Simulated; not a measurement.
# Ba2HN: stress in a strained cell, part 2 of 2

Aim: deform Ba2HN (zz strain of +1 %) and compute stress, forces and field gradients with LAPW, PAW and all-electron datasets made for the crystal.

DFT PBEsol; a database cell (COD). «Crystal datasets» are all-electron PAW datasets made for this crystal. Earlier steps stand in the parts before.

**5. All-electron PAW on datasets made for the crystal**

Input file input.yaml:

```yaml
crystal:
  lattice:
    - [2.0130003733, 1.1622063074, 6.89931]
    - [-2.0130003733, 1.1622063074, 6.89931]
    - [0.0, -2.3244126148, 6.89931]
  atoms:
    - { symbol: Ba, position: [0.24004, 0.24004, 0.24004] }
    - { symbol: Ba, position: [0.75996, 0.75996, 0.75996] }
    - { symbol: H, position: [0.0, 0.0, 0.0] }
    - { symbol: "N", position: [0.5, 0.5, 0.5] }
kpoints:
  mp_grid: { grid: [9, 9, 9] }
scf:
  occupations: { method: fermi_dirac, width: 0.01 }
hamiltonian:
  xc: pbesol
  pseudopotentials: { kind: all_electron, datasets: crystal }
output:
  forces: true
  stress: true
  eigenvalues: true
  efg: { contact_densities: true }
```

On the command line:

```bash
$ dft run input.yaml --threads 1 --pin off --max-ram 4096MiB --backend cpu --events-out ev --progress --plain --runs-dir out
```

Output:

```text
basis.fft_grid_basis auto: the FFT boxes are laid along the combinations [[1, 0, -1], [0, 1, -1], [0, 0, 1]] of the cell's own vectors, 4.026, 4.026 and 7.280 Å long. The dense box has 24×24×40 points. Along the cell's own vectors, as sized, it would have 40×40×40, 2.78 times as many. Of the 12 symmetry operations that the crystal satisfies within crystal.symmetry.tolerance (time reversal apart; of a slab, those that keep its plane) the dense box along the cell's own vectors carries 12, and the one as laid loses 8 of those. basis.fft_grid_basis: typed keeps the cell's own vectors: state it where this run's energies or levels are differenced outside the engine with another run's, or held beside a run that keeps those vectors.
hamiltonian.pseudopotentials.datasets: crystal makes datasets for this crystal and solves the spheres of its atoms anew in each pass: cutoff 280.0 eV, the density's 1120.0 eV; for an error of 0.50 meV an atom under PBE, 2.0 meV for the cell; an energy difference from a run of another recipe may be off by several times the error for the cell, under r2SCAN by more, where some 0.1 meV an atom stays at smaller errors; H in spheres of 1.376 Å, 1 of its electrons in bands; N in spheres of 1.376 Å, 5 of its electrons in bands; Ba in spheres of 1.376 Å, 10 of its electrons in bands
Ba: output.efg is read without spin–orbit coupling, which moves field gradients at and beside such atoms by some per cent and up to a factor of two; PAW files take it under magnetization.noncollinear and magnetization.spin_orbit
Engine: dft
Pseudopotentials: kind: all_electron
Pseudopotential: Ba, paw, valence charge 10, recommended cutoff 280 eV (normal), Koelling and Harmon's equation, gaussian nucleus
Pseudopotential: H, paw, valence charge 1, recommended cutoff 280 eV (normal), Koelling and Harmon's equation, gaussian nucleus
Pseudopotential: N, paw, valence charge 5, recommended cutoff 280 eV (normal), Koelling and Harmon's equation, gaussian nucleus
Functional definition: PBEsol
  exchange = pbesol_x
  correlation = pbesol_c
Crystal: 4 atoms, lattice volume = 96.847 Å³
Basis set: ecut = 280 eV, 1051 PW (Γ), FFT grids on a1−a3, a2−a3, a3, exchange–correlation on 48×48×80 points (8 copies of the dense FFT grid, shifted against one another)
Bands: 17, of which v1, the nominal top of the filled ones, is band 13 counted from 1 (12 counted from 0)
Symmetry: 12 space group operations
Space group: R-3m (ITA 166), of the structure as read, at distance tolerance 4.6e-5 Å
k-points: 85 of 729
Non-local potential: Ba, projectors of the file, l = 0: 2, l = 1: 2, l = 2: 2, l = 3: 2
Non-local potential: H, projectors of the file, l = 0: 2, l = 1: 1
Non-local potential: N, projectors of the file, l = 0: 2, l = 1: 2
PAW form: soft (Blöchl's): semilocal exchange-correlation on the pseudo side does not see the compensation charge
PAW one-centre angular grid: Ba, 194 points (default); XC on its mesh's 1851 points in the sphere
PAW one-centre angular grid: H, 110 points (default); XC on its mesh's 2265 points in the sphere
PAW one-centre angular grid: N, 110 points (default); XC on its mesh's 2063 points in the sphere
Initial density: superposition of atomic densities (neutral atoms: chi_scale 0, normalization atom)
Initial wavefunctions: pseudopotential atomic-orbital guess
Functional: x = pbesol(κ = 0.804, μ = 0.12345679012345678), c = pbesol(β = 0.046)
iter 1 solved again at ethr=8.07e-2 eV; its pass at ethr=1.00e-1 eV (dr2=2.10e1 eV) is discarded
SCF iter   1: F=—  HF=-444077.932206 eV  |F-HF|=—  |Δ(HF+E_count)|=         —  Δρ=1.02e-1  dr2=2.11e1  ethr=8.07e-2  ⟨swp⟩=2.1  Hψ=8145  notcnv=0
preconditioner: auto → Resta (q_TF=auto, 2.191 Å⁻¹)  ε∞=3.2  [insulator: Δε(μ)=2.889 eV  Ē_g=11.872 eV  σ=0.010 eV  W_gap=1.00  n_scr=22 (ndim 8)  ℏωp=17.7 eV  f_vac=0.000  D(μ)=0.00/eV (n_scr^D=0)  ε∞_Penn≈3.2]
SCF iter   2: F=—  HF=-444074.490272 eV  |F-HF|=—  |Δ(HF+E_count)|=    3.44e0  Δρ=6.81e-2  dr2=4.63e0  ethr=8.07e-2  ⟨swp⟩=4.2  Hψ=3887  notcnv=0  defer=6
SCF iter   3: F=—  HF=-444073.488180 eV  |F-HF|=—  |Δ(HF+E_count)|=    1.00e0  Δρ=1.90e-2  dr2=9.20e-1  ethr=1.78e-2  ⟨swp⟩=4.0  Hψ=3673  notcnv=0  defer=1
SCF iter   4: F=—  HF=-444073.333415 eV  |F-HF|=—  |Δ(HF+E_count)|=   1.55e-1  Δρ=1.22e-2  dr2=2.88e-1  ethr=3.54e-3  ⟨swp⟩=4.6  Hψ=3777  notcnv=0  defer=26
SCF iter   5: F=—  HF=-444073.303069 eV  |F-HF|=—  |Δ(HF+E_count)|=   3.03e-2  Δρ=5.75e-3  dr2=6.26e-2  ethr=1.11e-3  ⟨swp⟩=3.3  Hψ=3528  notcnv=0  defer=15
iter 6 solved again at ethr=1.29e-5 eV; its pass at ethr=2.41e-4 eV (dr2=3.36e-3 eV) is discarded
SCF iter   6: F=—  HF=-444073.299660 eV  |F-HF|=—  |Δ(HF+E_count)|=   3.41e-3  Δρ=1.14e-3  dr2=3.48e-3  ethr=1.29e-5  ⟨swp⟩=4.2  Hψ=7804  notcnv=0  defer=47
SCF iter   7: F=—  HF=-444073.299217 eV  |F-HF|=—  |Δ(HF+E_count)|=   4.43e-4  Δρ=2.89e-4  dr2=1.44e-4  ethr=1.29e-5  ⟨swp⟩=3.6  Hψ=3457  notcnv=0  defer=31
SCF iter   8: F=—  HF=-444073.299234 eV  |F-HF|=—  |Δ(HF+E_count)|=   1.73e-5  Δρ=6.88e-5  dr2=4.95e-6  ethr=5.55e-7  ⟨swp⟩=4.3  Hψ=4216  notcnv=0  defer=26
SCF iter   9: F=—  HF=-444073.299237 eV  |F-HF|=—  |Δ(HF+E_count)|=   3.02e-6  Δρ=4.84e-5  dr2=4.51e-6  ethr=1.90e-8  ⟨swp⟩=4.0  Hψ=3445  notcnv=0  defer=21
SCF iter  10: F=-444073.299237 eV  HF=-444073.299237 eV  |F-HF|=3.34e-8  |Δ(HF+E_count)|=   1.95e-7  Δρ=6.15e-6  dr2=6.71e-8  ethr=1.73e-8  ⟨swp⟩=4.2  Hψ=3046  notcnv=0  defer=19
SCF 1 converged in 10 iterations: F = -444073.299241 eV  dr2 = 6.71e-8
  Residual-converged pass: ⟨swp⟩=7.7  Hψ=7349  notcnv=0  max |occ|·‖R‖ = 6.7e-6 eV (tolerance 6.7e-6 eV)  dr2=8.23e-8  dr2_onsite=1.87e-8  max |Δocc| = 0.0e0
SCF converged after 10 iterations
Free energy (F): -444073.299241 eV
Harris-Foulkes:  -444073.299241 eV  (|F-HF|=3.34e-8)
Internal energy: -444073.299241 eV  (E = F + TS)
E sigma→0 (E₀):  -444073.299241 eV
Past the cutoff: the bands carry plane waves up to 1.75 times it, of which those up to 1.5 times it add -0.000085 eV an atom, each by itself; the spheres take 0.000026 eV an atom off the energy for waves past 1.75 times it
By the cutoff:   a pressure is off by up to 0.004 GPa (1.2 times the spheres' own share and the shells' term, over an atom's volume, and 0.004 GPa: a bound that held against runs at twice the plane waves)
Past the cutoffs: a stress includes 0.0003 GPa for waves and charges beyond them, in addition to the slope of what the spheres take
In the spheres:  the bands' charges fall short by 1.4e-6 e at most (sound up to 1e-3)
Fermi energy:    10.461820 eV
--- Per-component energies (eV) ---
  The terms above E_closure are by the made datasets' own strengths, without shells solved beside the bands.
--- Forces (eV/Å), atoms counted from 1 ---
  atom   1  Ba     0.00000000    -0.00000000    -0.31220764
  atom   2  Ba     0.00000000     0.00000000     0.31220764
  atom   3  H      0.00000000     0.00000000    -0.00000000
  atom   4  N     -0.00000000     0.00000000     0.00000000
  max |Σ_I F_I| component: 5.55e-17 eV/Å
--- Stress (GPa, compression-positive) ---
       -2.268867       0.000000       0.000000
        0.000000      -2.268867      -0.000000
        0.000000      -0.000000      -2.377011
  P = ⅓ Tr σ = -2.3049 GPa (-23.049 kbar)
--- PAW observables at the nuclei: V_zz in 10²¹ V/m², potentials from the cell's mean, atoms counted from 1 ---
  atom   1  Ba V_zz =    +2.609861   η = 0.0000   by run symmetry: allowed
            electrostatic potential = -9620.968437 V   contact ρ = 2062271.991476 e/Å³
  atom   2  Ba V_zz =    +2.609861   η = 0.0000   by run symmetry: allowed
            electrostatic potential = -9620.968437 V   contact ρ = 2062271.991476 e/Å³
  atom   3  H  V_zz =    +0.029335   η = 0.0000   by run symmetry: allowed
            electrostatic potential = -44.715335 V   contact ρ = 2.487177 e/Å³
  atom   4  N  V_zz =    +0.351614   η = 0.0000   by run symmetry: allowed
            electrostatic potential = -516.335256 V   contact ρ = 1407.599991 e/Å³
--- Band table (eV; the first three rows and the last of 85) ---
  k-point 0: bands = ["-16.9750", "-16.8113", "-3.4351", "-1.7494", "-1.7494", "-1.6795", "-1.6315", "-1.6315", "0.0295", "7.0298", "8.4064", "9.3014", "9.3014", "12.9978", "13.0824"]
  k-point 1: bands = ["-16.9577", "-16.8033", "-3.3934", "-1.9139", "-1.8115", "-1.7887", "-1.6762", "-1.6488", "0.1273", "7.0191", "8.6095", "9.3569", "9.4392", "12.6100", "13.1362"]
  k-point 2: bands = ["-16.9121", "-16.7845", "-3.3176", "-2.2745", "-2.0991", "-1.8800", "-1.7169", "-1.6980", "0.2277", "7.1392", "8.9986", "9.4746", "9.5342", "12.0982", "12.6190"]
  k-point 84: bands = ["-16.9377", "-16.8244", "-3.2475", "-2.0808", "-1.8363", "-1.7831", "-1.7424", "-1.6548", "0.2295", "7.0550", "9.0477", "9.2631", "9.3710", "11.8182", "12.4562"]
```

Wall time 32 s (1 thread of Arm Neoverse V1, shared host); peak memory 0.87 GiB.

In short: pressure -2.30 GPa; gap on the k mesh 1.10 eV (an odd mesh misses the zone boundary); largest force 0.312 eV/Å; Vzz Ba1 2.61 (η = 0.00), H3 0.03 (η = 0.00), N4 0.35 (η = 0.00) (10²¹ V/m²).

**6. Stress and forces compared**

Stress (GPa, compression positive):

| method | xx | yy | zz | yz | xz | xy |
| --- | --- | --- | --- | --- | --- | --- |
| LAPW | -2.27 | -2.27 | -2.38 | 0.00 | 0.00 | 0.00 |
| PAW | -2.27 | -2.27 | -2.38 | 0.00 | 0.00 | 0.00 |
| crystal datasets | -2.27 | -2.27 | -2.38 | 0.00 | 0.00 | 0.00 |

Forces (eV/Å):

```
atom  LAPW x  LAPW y  LAPW z  PAW x  PAW y   PAW z  crystal datasets x  crystal datasets y  crystal datasets z
 Ba1   0.000   0.000  -0.312  0.000  0.000  -0.314               0.000               0.000              -0.312
 Ba2   0.000   0.000   0.312  0.000  0.000   0.314               0.000               0.000               0.312
  H3   0.000   0.000   0.000  0.000  0.000   0.000               0.000               0.000               0.000
  N4   0.000   0.000   0.000  0.000  0.000   0.000               0.000               0.000               0.000
```

| method | pressure (GPa) | gap on the k mesh (eV) | largest force (eV/Å) | Vzz Ba1 (10²¹ V/m²) | Vzz H3 (10²¹ V/m²) | Vzz N4 (10²¹ V/m²) | SCF cycles, by the record's count |
| --- | --- | --- | --- | --- | --- | --- | --- |
| LAPW | -2.30 | 1.10 | 0.312 | – | – | – | 14 |
| PAW | -2.31 | 1.10 | 0.314 | 2.61 | 0.03 | 0.35 | 7 |
| crystal datasets | -2.30 | 1.10 | 0.312 | 2.61 | 0.03 | 0.35 | 10 |

**7. Summary of results**

What follows sums up all 2 parts.

| quantity | value |
| --- | --- |
| pressure | LAPW -2.30, PAW -2.31, crystal datasets -2.30 GPa |
| largest shear or deviatoric stress (LAPW) | 0.07 GPa |

The largest part of the stress beyond the pressure is 0.07 GPa in size, in the zz component; the atoms are carried along and not relaxed. No run of the undeformed cell stands beside it, so pressure and stress hold what the given cell had before the change, as far as its symmetry allows. PAW: stress within 0.01 GPa of LAPW, forces within 2 meV/Å. Crystal datasets: stress within 0.01 GPa of LAPW, forces within 1 meV/Å. Spin-orbit coupling is left out, though the cell holds Ba; in elements this heavy it can shift bands and gaps by tenths of an eV.

These are semilocal Kohn-Sham gaps, which aren't the measured quantity. Such gaps usually fall short of the measured ones.
